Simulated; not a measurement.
**Rb2LiBiF6 (Fm-3m): band structure**

Does Rb2LiBiF6 (Fm-3m) have a gap, and where are its band edges? The task is a band structure, for Rb2LiBiF6 (Fm-3m).

Program: the Python package of the program. Level of theory: DFT r2SCAN, plane waves, PAW. These are calculated values, not measurements.

## (1) Starting point

It takes space group Fm-3m (No. 225, cubic). The conventional cell has a = 8.853 Å, b = 8.853 Å, c = 8.853 Å, α = 90.00°, β = 90.00°, γ = 90.00°. Rb (site symmetry -43m) has 12 F at 3.13 Å as nearest neighbours. Li (site symmetry m-3m) has 6 F at 2.15 Å as nearest neighbours. Bi (site symmetry m-3m) is surrounded by 6 F at 2.28 Å. F (site symmetry 4mm) has 1 Li at 2.15 Å and 1 Bi at 2.28 Å as nearest neighbours.

The script holds or builds the structure itself.

## (2) The script

Input file bands_rb2libif6.py:

```python
"""Band structure of Rb2LiBiF6."""

import warnings

import dft
from ase import Atoms
import numpy as np

warnings.simplefilter("ignore", dft.DeckWarning)

atoms = Atoms(
    ["Rb", "Rb", "Li", "Bi", "F", "F", "F", "F", "F", "F"],
    scaled_positions=[
        [0.25, 0.25, 0.25],
        [0.75, 0.75, 0.75],
        [0.5, 0.5, 0.5],
        [0.0, 0.0, 0.0],
        [0.257514, 0.257514, 0.742486],
        [0.257514, 0.742486, 0.742486],
        [0.742486, 0.742486, 0.257514],
        [0.257514, 0.742486, 0.257514],
        [0.742486, 0.257514, 0.742486],
        [0.742486, 0.257514, 0.257514],
    ],
    cell=[
        [0.0, 4.426621, 4.426621],
        [4.426621, 0.0, 4.426621],
        [4.426621, 4.426621, 0.0],
    ],
    pbc=True,
)
xtal = dft.Crystal.from_ase(atoms)

# vertices of the path, as fractions of the reciprocal vectors
path = [
    ("K", (0.375, 0.375, 0.75)),
    ("G", (0.0, 0.0, 0.0)),
    ("L", (0.5, 0.5, 0.5)),
    ("W", (0.5, 0.25, 0.75)),
    ("X", (0.5, 0.0, 0.5)),
]
base = xtal.calculation()
base = base.kpoints(density=2.5).functional(dft.Functional.R2SCAN)
base = base.occupations("fixed")
base = base.band_structure([point for _, point in path], intervals=4).scf(extra_bands=10)
session = base.session()
planned = session.plan(threads=1)
outcome = planned.execute()
summary = outcome.report

print("%-22s %14.5f eV" % ("F = E - TS", summary["free_energy_ev"]))
print("%-22s %14.5f eV" % ("E", summary["internal_energy_ev"]))
print("%-22s %14.5f eV" % ("Harris-Foulkes", summary["harris_foulkes_ev"]))
print("%-22s %14.5f eV" % ("Fermi level", summary["fermi_energy_ev"]))

bands = outcome.band_structure()
fermi = bands.fermi_energy_ev
print(f"zero of the bands: {fermi:.3f} eV, the Fermi level found on the SCF mesh")
for spin, channel in enumerate(bands.channels):
    print("channel", spin, "- computed levels within 4 eV of the Fermi level")
    for i, (label, _) in enumerate(path):
        levels = channel.eigenvalues_ev[i * 4] - fermi
        print(f"  {label:3s}", " ".join(f"{e:7.3f}" for e in levels if abs(e) < 4))
```

## (3) The input behind the calls

The engine receives this input:

```yaml
crystal:
  lattice:
    - [0.0, 4.426621, 4.426621]
    - [4.426621, 0.0, 4.426621]
    - [4.426621, 4.426621, 0.0]
  atoms:
    - { symbol: Rb, position: [0.25, 0.25, 0.25] }
    - { symbol: Rb, position: [0.75, 0.75, 0.75] }
    - { symbol: Li, position: [0.5, 0.5, 0.5] }
    - { symbol: Bi, position: [0.0, 0.0, 0.0] }
    - { symbol: F, position: [0.257514, 0.257514, 0.742486] }
    - { symbol: F, position: [0.2575140000000001, 0.742486, 0.742486] }
    - { symbol: F, position: [0.742486, 0.742486, 0.2575140000000001] }
    - { symbol: F, position: [0.257514, 0.742486, 0.257514] }
    - { symbol: F, position: [0.742486, 0.2575140000000001, 0.742486] }
    - { symbol: F, position: [0.742486, 0.257514, 0.257514] }
kpoints:
  mp_grid:
    kspacing: 0.4
  band_path:
    path:
      - [0.375, 0.375, 0.75]
      - [0.0, 0.0, 0.0]
      - [0.5, 0.5, 0.5]
      - [0.5, 0.25, 0.75]
      - [0.5, 0.0, 0.5]
    npoints: 4
hamiltonian:
  xc: r2scan
scf:
  n_extra_bands: 10
  occupations:
    method: fixed
```

## (4) Launch

Run with:

```console
$ python bands_rb2libif6.py
```

Output:

```text
F = E - TS               -24041.79260 eV
E                        -24041.79260 eV
Harris-Foulkes           -24041.79260 eV
Fermi level                   3.05216 eV
zero of the bands: 3.052 eV, the Fermi level found on the SCF mesh
channel 0 - computed levels within 4 eV of the Fermi level
  K    -3.994  -3.789  -3.755  -2.878  -2.829  -2.718  -2.531  -2.397  -2.290  -2.262  -2.234  -2.186  -2.109  -2.091  -2.048  -2.000  -1.781  -0.034
  G    -3.964  -3.964  -3.964  -2.581  -2.581  -2.581  -2.211  -2.211  -2.110  -2.110  -2.110  -1.961  -1.961  -1.961  -1.699  -1.699  -1.699  -0.798
  L    -3.572  -3.572  -2.744  -2.744  -2.726  -2.655  -2.439  -2.439  -2.353  -2.353  -1.936  -1.936  -1.910  -1.908  -1.889  -1.889  -0.233
  W    -3.903  -3.828  -3.828  -2.809  -2.809  -2.703  -2.664  -2.313  -2.313  -2.268  -2.192  -2.192  -2.192  -2.124  -2.071  -1.869  -1.869  -0.020
  X    -3.907  -3.907  -3.736  -2.985  -2.950  -2.653  -2.305  -2.305  -2.253  -2.253  -2.244  -2.216  -2.155  -2.155  -2.109  -2.109  -1.710   0.000
```

Wall time 10 s (1 thread of Intel Xeon Platinum 8488C (Sapphire Rapids), shared host); peak memory 0.88 GiB.

## (5) What the engine kept of the run

The report of the run holds:

| item | value |
| --- | --- |
| SCF cycles in all | 7 |
| k-points solved | 8 |
| plane waves | 4477 |
| bands | 49 |
| valence electrons | 78 |
| free energy (eV) | -24041.79260 |
| Fermi level (eV) | 3.052 |
| lowest empty less highest filled level on the mesh, by band count (eV) | 5.505 |

## (6) The bands that the run computed

The run's results hold a band table, bands.tsv.

From bands.tsv, the levels nearest the gap at the path's corners, in eV from the valence-band top:

| point | band 36 | band 37 | band 38 | band 39 | band 40 | band 41 | band 42 | band 43 |
| --- | --- | --- | --- | --- | --- | --- | --- | --- |
| K | -2.05 | -2.00 | -1.78 | -0.03 | 5.93 | 5.99 | 6.21 | 9.20 |
| Γ | -1.70 | -1.70 | -1.70 | -0.80 | 5.59 | 5.59 | 5.59 | 6.90 |
| L | -1.91 | -1.89 | -1.89 | -0.23 | 5.52 | 6.18 | 6.18 | 8.73 |
| W | -2.07 | -1.87 | -1.87 | -0.02 | 6.00 | 6.00 | 6.16 | 9.26 |
| X | -2.11 | -2.11 | -1.71 | 0.00 | 5.86 | 6.13 | 6.13 | 9.11 |

Highest filled and lowest empty level along the path:

```
distance (1/Å)  highest filled (eV)  lowest empty (eV)
          0.00                -0.03               5.93
          0.75                -0.80               5.59
          1.37                -0.23               5.52
          1.87                -0.02               6.00
          2.22                 0.00               5.86
```

## (7) Summary of results

| quantity | value |
| --- | --- |
| free energy | -24041.7926 eV (-2404.1793 eV/atom) |
| gap on the path | 5.50 eV, indirect |
| valence top / conduction bottom | at X / between Γ and L |

Along this path the gap is 5.50 eV and indirect, from the valence top at X to the conduction bottom between Γ and L. No spin-orbit coupling was included, so the levels of the heavy atoms aren't split. Notes:
- The Fermi level of a run with fixed occupations marks the highest occupied state on its mesh, not mid-gap.
- An absolute Fermi energy rests on an arbitrary zero of the periodic potential and has no direct meaning.
- This cell is a computed structure, which may not be the phase found in nature.
- Gaps and levels are Kohn-Sham values on a finite set of k-points, without spin-orbit coupling.
